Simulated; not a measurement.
# Excited configurations of Sb

Aim: excitation energies and quantum defects of the outer electron of Sb, by total-energy differences.

Method: Dirac Kohn-Sham, PBE, spin-unpolarised, spherical densities, finite nucleus; open shells fill j = l - 1/2 first. Code: a radial shooting solver on a logarithmic mesh, Libxc functionals.

1 further run of the same task is left out (it didn't finish).

### Step 1. What is computed

```
element            : antimony (Z = 51)
charge             : 0
electrons          : 51
configuration      : [Kr] 4d10 5s2 5p3
nuclear rms radius : 4.6802 fm
```

### Step 2. Ground configuration: [Kr] 4d10 5s2 5p3

Input:

```text
Z 51
configuration [Kr] 4d10 5s2 5p3
relativity Dirac
functional pbe,pbe
spin unpolarised
j_filling energy
nucleus finite rms 4.6802 fm
c 137.035999084
```

### Step 3. The ion: [Kr] 4d10 5s2 5p2

Input: that of step 2 with these lines changed.

```diff
@@ -1,3 +1,3 @@
 Z 51
-configuration [Kr] 4d10 5s2 5p3
+configuration [Kr] 4d10 5s2 5p2
 relativity Dirac
```

### Step 4. Outer electron in 5d: [Kr] 4d10 5s2 5p2 5d1

Input: that of step 3 with these lines changed.

```diff
@@ -1,3 +1,3 @@
 Z 51
-configuration [Kr] 4d10 5s2 5p2
+configuration [Kr] 4d10 5s2 5p2 5d1
 relativity Dirac
```

### Step 5. Outer electron in 5f: [Kr] 4d10 5s2 5p2 5f1

Input: that of step 4 with these lines changed.

```diff
@@ -1,3 +1,3 @@
 Z 51
-configuration [Kr] 4d10 5s2 5p2 5d1
+configuration [Kr] 4d10 5s2 5p2 5f1
 relativity Dirac
```

### Step 6. Outer electron in 6s: [Kr] 4d10 5s2 5p2 6s1

Input: that of step 5 with these lines changed.

```diff
@@ -1,3 +1,3 @@
 Z 51
-configuration [Kr] 4d10 5s2 5p2 5f1
+configuration [Kr] 4d10 5s2 5p2 6s1
 relativity Dirac
```

### Step 7. Outer electron in 6p: [Kr] 4d10 5s2 5p2 6p1

Input: that of step 6 with these lines changed.

```diff
@@ -1,3 +1,3 @@
 Z 51
-configuration [Kr] 4d10 5s2 5p2 6s1
+configuration [Kr] 4d10 5s2 5p2 6p1
 relativity Dirac
```

### Step 8. Outer electron in 6d: [Kr] 4d10 5s2 5p2 6d1

Input: that of step 7 with these lines changed.

```diff
@@ -1,3 +1,3 @@
 Z 51
-configuration [Kr] 4d10 5s2 5p2 6p1
+configuration [Kr] 4d10 5s2 5p2 6d1
 relativity Dirac
```

### Step 9. Outer electron in 6f: [Kr] 4d10 5s2 5p2 6f1

Input: that of step 8 with these lines changed.

```diff
@@ -1,3 +1,3 @@
 Z 51
-configuration [Kr] 4d10 5s2 5p2 6d1
+configuration [Kr] 4d10 5s2 5p2 6f1
 relativity Dirac
```

### Step 10. Outer electron in 7s: [Kr] 4d10 5s2 5p2 7s1

Input: that of step 9 with these lines changed.

```diff
@@ -1,3 +1,3 @@
 Z 51
-configuration [Kr] 4d10 5s2 5p2 6f1
+configuration [Kr] 4d10 5s2 5p2 7s1
 relativity Dirac
```

### Step 11. Outer electron in 7p: [Kr] 4d10 5s2 5p2 7p1

Input: that of step 10 with these lines changed.

```diff
@@ -1,3 +1,3 @@
 Z 51
-configuration [Kr] 4d10 5s2 5p2 7s1
+configuration [Kr] 4d10 5s2 5p2 7p1
 relativity Dirac
```

### Step 12. Outer electron in 7d: [Kr] 4d10 5s2 5p2 7d1

Input: that of step 11 with these lines changed.

```diff
@@ -1,3 +1,3 @@
 Z 51
-configuration [Kr] 4d10 5s2 5p2 7p1
+configuration [Kr] 4d10 5s2 5p2 7d1
 relativity Dirac
```

Before running it: what results should come out? Wanted: for each run, outer orbital; excitation; binding; n*; quantum defect; <r>.

**Answer**, as computed:

```csv
outer orbital,excitation (eV),binding (eV),n*,quantum defect,<r> (bohr)
5d,6.066,1.894,2.680,2.320,8.109
5f,7.324,0.636,4.625,0.375,28.96
6s,4.745,3.215,2.057,3.943,6.756
6p,5.742,2.218,2.477,3.523,8.849
6d,6.776,1.184,3.389,2.611,15.73
6f,7.499,0.461,5.432,0.568,43.35
7s,6.377,1.583,2.932,4.068,13.87
7p,6.735,1.225,3.332,3.668,17.15
7d,7.200,0.760,4.232,2.768,26.63
```

**Reading.** Binding is E(ion) − E, and n* = 1/√(2·binding) in atomic units. The Δ-SCF energy to the ion that was run is 7.960 eV (NIST's first ionisation energy, to the ion's ground state: 8.608 eV, measured). Mean quantum defects: d 2.57, f 0.47, s 4.01, p 3.60. They fall with l, since high-l orbitals stay out of the core. Self-interaction in the functional shifts them, so they are the method's values and not measured ones. Spin polarisation and multiplet splitting are left out, so open shells lie too high by an amount that depends on their filling.

**Sources of the measured values.**

NIST reports: ionisation energy of Sb 8.60839 eV.

Time and hardware: 11 timed runs behind this took 0.17 to 0.31 s of wall time each (median 0.21 s), on one thread (processor not recorded).
